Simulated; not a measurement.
# CN₄O₂: geometry

The task, for CN₄O₂: geometry.

Method: the levels named in each step.

**What was measured.**

From “Weakly-bound clusters of atmospheric molecules: infrared spectra and structural calculations of (CO2)n-(CO)m-(N2)p, (n, m, p) = (2, 1, 0), (2, 0, 1), (1, 2, 0), (1, 0, 2), (1, 1, 1), (1, 3, 0), (1, 0, 3), (1, 2, 1), (1, 1, 2)”, 2022, arxiv:2202.13233, for the gas of CN4O2: rotational constant 0.057499 ± 0.000021 cm⁻¹.

The results are compared with them further down.

**1. The structure to begin with**

Bond lengths: N1–N2 1.098 Å, N3–N4 1.098 Å, O5–C6 1.143 Å, C6–O7 1.144 Å. Angles: O5–C6–O7 179.2°.

Coordinates:

```xyz
7

N    -2.0388    0.3931   -2.1868
N    -1.1838   -0.1207   -1.7272
N     1.7871   -0.8322   -0.0032
N     2.6462   -1.2231   -0.5644
O    -0.3882   -0.2486    2.2276
C    -0.3811    0.5646    1.4241
O    -0.3855    1.3856    0.6268
```

**2. A rough first relaxation, PBE-D4/def2-SVP**

Input file input.yaml:

```yaml
crystal:
  periodic: [false, false, false]
  atoms:
    - { symbol: "N", position_ang: [-2.03882, 0.39306, -2.18684] }
    - { symbol: "N", position_ang: [-1.18383, -0.12066, -1.72725] }
    - { symbol: "N", position_ang: [1.78708, -0.8322, -0.00317] }
    - { symbol: "N", position_ang: [2.64618, -1.22309, -0.56439] }
    - { symbol: O, position_ang: [-0.38824, -0.24858, 2.22764] }
    - { symbol: C, position_ang: [-0.38113, 0.56462, 1.42408] }
    - { symbol: O, position_ang: [-0.38548, 1.38556, 0.62678] }
basis:
  gaussian: { orbitals: def2-SVP }
hamiltonian:
  xc: pbe
  dispersion: d4
relax:
  f_tol: 0.03
  max_steps: 200
```

Started as:

```bash
dft run input.yaml --threads 4 --pin off --max-ram 10240MiB --backend cpu --events-out ev --progress --plain --runs-dir out
```

Standard output:

```text
Warning: RAYON_NUM_THREADS=4 ignored (pool sized by the plan → 4); use --threads N
The last accepted step is kept in <dir> (removed where the run ends without a failure and the disk answers)
Engine: dft, x86_64-unknown-linux-gnu
Functional definition: PBE
  parameter kappa = 0.804
  parameter beta = 0.06672455060314922
  exchange = pbe_x(kappa = kappa, mu = beta*pi^2/3)
  correlation = pbe_c(beta = beta)
1132 factors; their error is unknown
mean field evaluation 1: about -11066.3393 eV, gradient 5.6e1 eV
mean field evaluation 2: about -11059.1413 eV, gradient 8.8e1 eV
mean field evaluation 4: about -11072.2461 eV, gradient 3.8e0 eV
mean field evaluation 8: about -11072.2751 eV, gradient 1.6e-1 eV
mean field evaluation 16: about -11072.2074 eV, gradient 1.7e-3 eV
mean field -11072.20741540 eV, -406.8961175044 hartree, gradient 7.4e-5 eV, S^2 0.000000; 0 other end points of the search recorded, 0 dependent functions left out
the calculation of the forces begins
reference -11072.20743506 eV, -406.8961182268 hartree; 25, 25 occupied and 73, 73 virtual orbitals, 1132 factors
relax step   1: F+E_penalty+E_count = -11072.31508875 eV  Δ(F+E_penalty+E_count) = +0.000e0 eV  max|allowed force component| = 2.563e0 eV/Å  Δτ_max = 0.0000 Å  (28 SCF iters, accepted)
these checks for a lower state are left out or cut short: starts, cluster_reference, orbital_swaps, neighbouring_geometries, increment
1132 factors; their error is unknown
mean field -11072.32167181 eV, -406.9003163499 hartree, gradient 1.6e-5 eV, S^2 0.000000; 0 other end points of the search recorded, 0 dependent functions left out
the calculation of the forces begins
reference -11072.32169215 eV, -406.9003170973 hartree; 25, 25 occupied and 73, 73 virtual orbitals, 1132 factors
relax step   2: F+E_penalty+E_count = -11072.42097282 eV  Δ(F+E_penalty+E_count) = -1.059e-1 eV  max|allowed force component| = 2.136e0 eV/Å  Δτ_max = 0.1936 Å  (34 SCF iters, accepted)
these checks for a lower state are left out or cut short: starts, cluster_reference, orbital_swaps, neighbouring_geometries, increment
1132 factors; their error is unknown
mean field evaluation 32: about -11072.2612 eV, gradient 5.7e-5 eV
mean field -11072.26118735 eV, -406.8980935869 hartree, gradient 2.0e-5 eV, S^2 0.000000; 0 other end points of the search recorded, 0 dependent functions left out
the calculation of the forces begins
reference -11072.26120746 eV, -406.8980943259 hartree; 25, 25 occupied and 73, 73 virtual orbitals, 1132 factors
relax step   3: F+E_penalty+E_count = -11072.36402797 eV  Δ(F+E_penalty+E_count) = +5.694e-2 eV  max|allowed force component| = 3.681e0 eV/Å  Δτ_max = 0.1950 Å  (33 SCF iters, rejected (line search))
these checks for a lower state are left out or cut short: starts, cluster_reference, orbital_swaps, neighbouring_geometries, increment
1132 factors; their error is unknown
mean field -11072.34050390 eV, -406.9010084165 hartree, gradient 1.9e-5 eV, S^2 0.000000; 0 other end points of the search recorded, 0 dependent functions left out
the calculation of the forces begins
reference -11072.34052419 eV, -406.9010091620 hartree; 25, 25 occupied and 73, 73 virtual orbitals, 1132 factors
relax step   4: F+E_penalty+E_count = -11072.44070424 eV  Δ(F+E_penalty+E_count) = -1.973e-2 eV  max|allowed force component| = 1.294e0 eV/Å  Δτ_max = 0.0963 Å  (34 SCF iters, accepted)
these checks for a lower state are left out or cut short: starts, cluster_reference, orbital_swaps, neighbouring_geometries, increment
1132 factors; their error is unknown
mean field -11072.35841260 eV, -406.9016665490 hartree, gradient 1.2e-5 eV, S^2 0.000000; 0 other end points of the search recorded, 0 dependent functions left out
the calculation of the forces begins
reference -11072.35843280 eV, -406.9016672911 hartree; 25, 25 occupied and 73, 73 virtual orbitals, 1132 factors
relax step   5: F+E_penalty+E_count = -11072.46025365 eV  Δ(F+E_penalty+E_count) = -1.955e-2 eV  max|allowed force component| = 4.782e-2 eV/Å  Δτ_max = 0.0691 Å  (28 SCF iters, accepted)
these checks for a lower state are left out or cut short: starts, cluster_reference, orbital_swaps, neighbouring_geometries, increment
1132 factors; their error is unknown
mean field -11072.35828409 eV, -406.9016618262 hartree, gradient 1.7e-5 eV, S^2 0.000000; 0 other end points of the search recorded, 0 dependent functions left out
the calculation of the forces begins
reference -11072.35830427 eV, -406.9016625677 hartree; 25, 25 occupied and 73, 73 virtual orbitals, 1132 factors
relax step   6: F+E_penalty+E_count = -11072.46030480 eV  Δ(F+E_penalty+E_count) = -5.115e-5 eV  max|allowed force component| = 8.966e-2 eV/Å  Δτ_max = 0.0086 Å  (29 SCF iters, accepted)
these checks for a lower state are left out or cut short: starts, cluster_reference, orbital_swaps, neighbouring_geometries, increment
1132 factors; their error is unknown
mean field evaluation 64: about -11072.3585 eV, gradient 2.4e-5 eV
mean field -11072.35854621 eV, -406.9016714589 hartree, gradient 2.4e-5 eV, S^2 0.000000; 0 other end points of the search recorded, 0 dependent functions left out
the calculation of the forces begins
reference -11072.35856633 eV, -406.9016721983 hartree; 25, 25 occupied and 73, 73 virtual orbitals, 1132 factors
relax step   7: F+E_penalty+E_count = -11072.46134733 eV  Δ(F+E_penalty+E_count) = -1.043e-3 eV  max|allowed force component| = 9.803e-3 eV/Å  Δτ_max = 0.0452 Å  (28 SCF iters, accepted)
these checks for a lower state are left out or cut short: starts, cluster_reference, orbital_swaps, neighbouring_geometries, increment
1132 factors; their error is unknown
mean field -11072.35808849 eV, -406.9016546380 hartree, gradient 1.8e-5 eV, S^2 0.000000; 0 other end points of the search recorded, 0 dependent functions left out
the calculation of the forces begins
reference -11072.35810852 eV, -406.9016553741 hartree; 25, 25 occupied and 73, 73 virtual orbitals, 1132 factors
relax step   8: F+E_penalty+E_count = -11072.46225764 eV  Δ(F+E_penalty+E_count) = -9.103e-4 eV  max|allowed force component| = 6.778e-2 eV/Å  Δτ_max = 0.0492 Å  (29 SCF iters, accepted)
these checks for a lower state are left out or cut short: starts, cluster_reference, orbital_swaps, neighbouring_geometries, increment
1132 factors; their error is unknown
mean field -11072.35675385 eV, -406.9016055909 hartree, gradient 2.6e-5 eV, S^2 0.000000; 0 other end points of the search recorded, 0 dependent functions left out
the calculation of the forces begins
reference -11072.35677375 eV, -406.9016063223 hartree; 25, 25 occupied and 73, 73 virtual orbitals, 1132 factors
relax step   9: F+E_penalty+E_count = -11072.46293414 eV  Δ(F+E_penalty+E_count) = -6.765e-4 eV  max|allowed force component| = 1.447e-1 eV/Å  Δτ_max = 0.0906 Å  (28 SCF iters, accepted)
these checks for a lower state are left out or cut short: starts, cluster_reference, orbital_swaps, neighbouring_geometries, increment
1132 factors; their error is unknown
mean field -11072.35737192 eV, -406.9016283048 hartree, gradient 1.7e-5 eV, S^2 0.000000; 0 other end points of the search recorded, 0 dependent functions left out
the calculation of the forces begins
reference -11072.35739184 eV, -406.9016290367 hartree; 25, 25 occupied and 73, 73 virtual orbitals, 1132 factors
relax step  10: F+E_penalty+E_count = -11072.46336797 eV  Δ(F+E_penalty+E_count) = -4.338e-4 eV  max|allowed force component| = 1.294e-1 eV/Å  Δτ_max = 0.0176 Å  (28 SCF iters, accepted)
these checks for a lower state are left out or cut short: starts, cluster_reference, orbital_swaps, neighbouring_geometries, increment
1132 factors; their error is unknown
mean field -11072.35796984 eV, -406.9016502778 hartree, gradient 1.8e-5 eV, S^2 0.000000; 0 other end points of the search recorded, 0 dependent functions left out
the calculation of the forces begins
reference -11072.35798979 eV, -406.9016510111 hartree; 25, 25 occupied and 73, 73 virtual orbitals, 1132 factors
relax step  11: F+E_penalty+E_count = -11072.46383012 eV  Δ(F+E_penalty+E_count) = -4.622e-4 eV  max|allowed force component| = 1.013e-1 eV/Å  Δτ_max = 0.0228 Å  (28 SCF iters, accepted)
these checks for a lower state are left out or cut short: starts, cluster_reference, orbital_swaps, neighbouring_geometries, increment
1132 factors; their error is unknown
mean field evaluation 96: about -11072.3581 eV, gradient 1.7e-4 eV
mean field -11072.35807415 eV, -406.9016541111 hartree, gradient 2.3e-5 eV, S^2 0.000000; 0 other end points of the search recorded, 0 dependent functions left out
the calculation of the forces begins
reference -11072.35809409 eV, -406.9016548440 hartree; 25, 25 occupied and 73, 73 virtual orbitals, 1132 factors
relax step  12: F+E_penalty+E_count = -11072.46409180 eV  Δ(F+E_penalty+E_count) = -2.617e-4 eV  max|allowed force component| = 1.999e-1 eV/Å  Δτ_max = 0.0477 Å  (27 SCF iters, accepted)
these checks for a lower state are left out or cut short: starts, cluster_reference, orbital_swaps, neighbouring_geometries, increment
1132 factors; their error is unknown
mean field -11072.35829070 eV, -406.9016620694 hartree, gradient 5.5e-6 eV, S^2 0.000000; 0 other end points of the search recorded, 0 dependent functions left out
the calculation of the forces begins
reference -11072.35831061 eV, -406.9016628011 hartree; 25, 25 occupied and 73, 73 virtual orbitals, 1132 factors
relax step  13: F+E_penalty+E_count = -11072.46430717 eV  Δ(F+E_penalty+E_count) = -2.154e-4 eV  max|allowed force component| = 2.476e-1 eV/Å  Δτ_max = 0.0422 Å  (29 SCF iters, accepted)
these checks for a lower state are left out or cut short: starts, cluster_reference, orbital_swaps, neighbouring_geometries, increment
1132 factors; their error is unknown
mean field -11072.35836447 eV, -406.9016647801 hartree, gradient 1.8e-5 eV, S^2 0.000000; 0 other end points of the search recorded, 0 dependent functions left out
the calculation of the forces begins
reference -11072.35838436 eV, -406.9016655111 hartree; 25, 25 occupied and 73, 73 virtual orbitals, 1132 factors
relax step  14: F+E_penalty+E_count = -11072.46465897 eV  Δ(F+E_penalty+E_count) = -3.518e-4 eV  max|allowed force component| = 1.741e-1 eV/Å  Δτ_max = 0.0101 Å  (29 SCF iters, accepted)
these checks for a lower state are left out or cut short: starts, cluster_reference, orbital_swaps, neighbouring_geometries, increment
1132 factors; their error is unknown
mean field -11072.35957905 eV, -406.9017094151 hartree, gradient 1.2e-5 eV, S^2 0.000000; 0 other end points of the search recorded, 0 dependent functions left out
the calculation of the forces begins
reference -11072.35959891 eV, -406.9017101449 hartree; 25, 25 occupied and 73, 73 virtual orbitals, 1132 factors
relax step  15: F+E_penalty+E_count = -11072.46576713 eV  Δ(F+E_penalty+E_count) = -1.108e-3 eV  max|allowed force component| = 1.158e-2 eV/Å  Δτ_max = 0.0701 Å  (28 SCF iters, accepted)
these checks for a lower state are left out or cut short: starts, cluster_reference, orbital_swaps, neighbouring_geometries, increment
1132 factors; their error is unknown
mean field -11072.35985434 eV, -406.9017195318 hartree, gradient 1.8e-5 eV, S^2 0.000000; 0 other end points of the search recorded, 0 dependent functions left out
the calculation of the forces begins
reference -11072.35987418 eV, -406.9017202609 hartree; 25, 25 occupied and 73, 73 virtual orbitals, 1132 factors
relax step  16: F+E_penalty+E_count = -11072.46604176 eV  Δ(F+E_penalty+E_count) = -2.746e-4 eV  max|allowed force component| = 4.698e-2 eV/Å  Δτ_max = 0.0340 Å  (28 SCF iters, accepted)
these checks for a lower state are left out or cut short: starts, cluster_reference, orbital_swaps, neighbouring_geometries, increment
1132 factors; their error is unknown
mean field evaluation 128: about -11072.3009 eV, gradient 5.5e0 eV
mean field -11072.35842794 eV, -406.9016671128 hartree, gradient 9.7e-6 eV, S^2 0.000000; 0 other end points of the search recorded, 0 dependent functions left out
the calculation of the forces begins
reference -11072.35844774 eV, -406.9016678405 hartree; 25, 25 occupied and 73, 73 virtual orbitals, 1132 factors
relax step  17: F+E_penalty+E_count = -11072.46481099 eV  Δ(F+E_penalty+E_count) = +1.231e-3 eV  max|allowed force component| = 5.247e-1 eV/Å  Δτ_max = 0.0430 Å  (28 SCF iters, rejected (line search))
these checks for a lower state are left out or cut short: starts, cluster_reference, orbital_swaps, neighbouring_geometries, increment
1132 factors; their error is unknown
mean field -11072.35983260 eV, -406.9017187329 hartree, gradient 1.5e-5 eV, S^2 0.000000; 0 other end points of the search recorded, 0 dependent functions left out
the calculation of the forces begins
reference -11072.35985240 eV, -406.9017194606 hartree; 25, 25 occupied and 73, 73 virtual orbitals, 1132 factors
relax step  18: F+E_penalty+E_count = -11072.46634241 eV  Δ(F+E_penalty+E_count) = -3.006e-4 eV  max|allowed force component| = 3.852e-2 eV/Å  Δτ_max = 0.0215 Å  (27 SCF iters, accepted)
these checks for a lower state are left out or cut short: starts, cluster_reference, orbital_swaps, neighbouring_geometries, increment
1132 factors; their error is unknown
mean field -11072.34468753 eV, -406.9011621620 hartree, gradient 2.1e-5 eV, S^2 0.000000; 0 other end points of the search recorded, 0 dependent functions left out
the calculation of the forces begins
reference -11072.34470724 eV, -406.9011628863 hartree; 25, 25 occupied and 73, 73 virtual orbitals, 1132 factors
relax step  19: F+E_penalty+E_count = -11072.45193823 eV  Δ(F+E_penalty+E_count) = +1.440e-2 eV  max|allowed force component| = 1.678e0 eV/Å  Δτ_max = 0.0978 Å  (33 SCF iters, rejected (line search))
these checks for a lower state are left out or cut short: starts, cluster_reference, orbital_swaps, neighbouring_geometries, increment
1132 factors; their error is unknown
mean field -11072.36005967 eV, -406.9017270778 hartree, gradient 1.1e-5 eV, S^2 0.000000; 0 other end points of the search recorded, 0 dependent functions left out
the calculation of the forces begins
reference -11072.36007940 eV, -406.9017278027 hartree; 25, 25 occupied and 73, 73 virtual orbitals, 1132 factors
relax step  20: F+E_penalty+E_count = -11072.46691273 eV  Δ(F+E_penalty+E_count) = -5.703e-4 eV  max|allowed force component| = 4.743e-3 eV/Å  Δτ_max = 0.0489 Å  (27 SCF iters, accepted)
these checks for a lower state are left out or cut short: starts, cluster_reference, orbital_swaps, neighbouring_geometries, increment
1132 factors; their error is unknown
mean field evaluation 160: about -11072.3599 eV, gradient 7.6e-5 eV
mean field -11072.35988844 eV, -406.9017207852 hartree, gradient 2.2e-5 eV, S^2 0.000000; 0 other end points of the search recorded, 0 dependent functions left out
the calculation of the forces begins
reference -11072.35990813 eV, -406.9017215088 hartree; 25, 25 occupied and 73, 73 virtual orbitals, 1132 factors
relax step  21: F+E_penalty+E_count = -11072.46722005 eV  Δ(F+E_penalty+E_count) = -3.073e-4 eV  max|allowed force component| = 6.643e-2 eV/Å  Δτ_max = 0.0326 Å  (27 SCF iters, accepted)
these checks for a lower state are left out or cut short: starts, cluster_reference, orbital_swaps, neighbouring_geometries, increment
1132 factors; their error is unknown
mean field -11072.35688973 eV, -406.9016105844 hartree, gradient 1.4e-5 eV, S^2 0.000000; 0 other end points of the search recorded, 0 dependent functions left out
the calculation of the forces begins
reference -11072.35690943 eV, -406.9016113084 hartree; 25, 25 occupied and 73, 73 virtual orbitals, 1132 factors
relax step  22: F+E_penalty+E_count = -11072.46443605 eV  Δ(F+E_penalty+E_count) = +2.784e-3 eV  max|allowed force component| = 8.284e-1 eV/Å  Δτ_max = 0.0612 Å  (28 SCF iters, rejected (line search))
these checks for a lower state are left out or cut short: starts, cluster_reference, orbital_swaps, neighbouring_geometries, increment
1132 factors; their error is unknown
mean field -11072.36000326 eV, -406.9017250048 hartree, gradient 2.6e-5 eV, S^2 0.000000; 0 other end points of the search recorded, 0 dependent functions left out
the calculation of the forces begins
reference -11072.36002293 eV, -406.9017257276 hartree; 25, 25 occupied and 73, 73 virtual orbitals, 1132 factors
relax step  23: F+E_penalty+E_count = -11072.46764054 eV  Δ(F+E_penalty+E_count) = -4.205e-4 eV  max|allowed force component| = 1.637e-2 eV/Å  Δτ_max = 0.0306 Å  (27 SCF iters, accepted)
1132 factors; their error is unknown
mean field evaluation 192: about -11072.3600 eV, gradient 1.3e-2 eV
mean field -11072.36000326 eV, -406.9017250048 hartree, gradient 2.6e-5 eV, S^2 0.000000; 1 other end points of the search recorded, 0 dependent functions left out
the calculation of the forces begins
reference -11072.36002293 eV, -406.9017257276 hartree; 25, 25 occupied and 73, 73 virtual orbitals, 1132 factors
Total energy: -11072.46766021 eV, -406.9056813245 hartree
Atom 0 at    -1.511947     0.229625    -2.437538 Å, force     0.009134    -0.013573     0.016367 eV/Å
Atom 1 at    -1.191175    -0.314779    -1.522831 Å, force    -0.008556     0.012227    -0.014972 eV/Å
Atom 2 at     1.814235    -0.752787    -0.039438 Å, force    -0.000386     0.001242     0.000796 eV/Å
Atom 3 at     2.212227    -1.135040    -1.004245 Å, force    -0.000603     0.000085    -0.002200 eV/Å
Atom 4 at    -0.511873    -0.262738     2.356651 Å, force    -0.000796    -0.001706     0.000160 eV/Å
Atom 5 at    -0.420346     0.628642     1.598925 Å, force    -0.000774     0.002183    -0.003695 eV/Å
Atom 6 at    -0.335362     1.525787     0.845326 Å, force     0.001980    -0.000459     0.003543 eV/Å
Dipole moment:     0.016720    -0.015261    -0.020411 e Å
```

Run time: 35 s. Hardware: 4 threads of Intel Xeon at 2.50GHz (Skylake/Cascade Lake), shared host; peak memory 0.14 GiB.

Relaxation path:

| step | E - E(step 1) (eV) | largest force component (eV/Å) |
| --- | --- | --- |
| 1 | 0.0000 | 2.5627 |
| 2 | -0.1059 | 2.1356 |
| 3 | -0.0489 | 3.6809 |
| 4 | -0.1256 | 1.2942 |
| 5 | -0.1452 | 0.0478 |
| 6 | -0.1452 | 0.0897 |
| 7 | -0.1463 | 0.0098 |
| 8 | -0.1472 | 0.0678 |
| 9 | -0.1478 | 0.1447 |
| 10 | -0.1483 | 0.1294 |
| 11 | -0.1487 | 0.1013 |
| 12 | -0.1490 | 0.1999 |
| 13 | -0.1492 | 0.2476 |
| 14 | -0.1496 | 0.1741 |
| 15 | -0.1507 | 0.0116 |
| 16 | -0.1510 | 0.0470 |
| 17 | -0.1497 | 0.5247 |
| 18 | -0.1513 | 0.0385 |
| 19 | -0.1368 | 1.6785 |
| 20 | -0.1518 | 0.0047 |
| 21 | -0.1521 | 0.0664 |
| 22 | -0.1493 | 0.8284 |
| 23 | -0.1526 | 0.0164 |

Step 1 is the start. Steps 3, 17, 19, 22 were tried and not accepted.

Before: Bond lengths: N1–N2 1.098 Å, N3–N4 1.098 Å, O5–C6 1.143 Å, C6–O7 1.144 Å. Angles: O5–C6–O7 179.2°.

After: Bond lengths: N1–N2 1.112 Å, N3–N4 1.111 Å, O5–C6 1.173 Å, C6–O7 1.175 Å. Angles: O5–C6–O7 179.5°.

(Continued in part 2 of 2.)
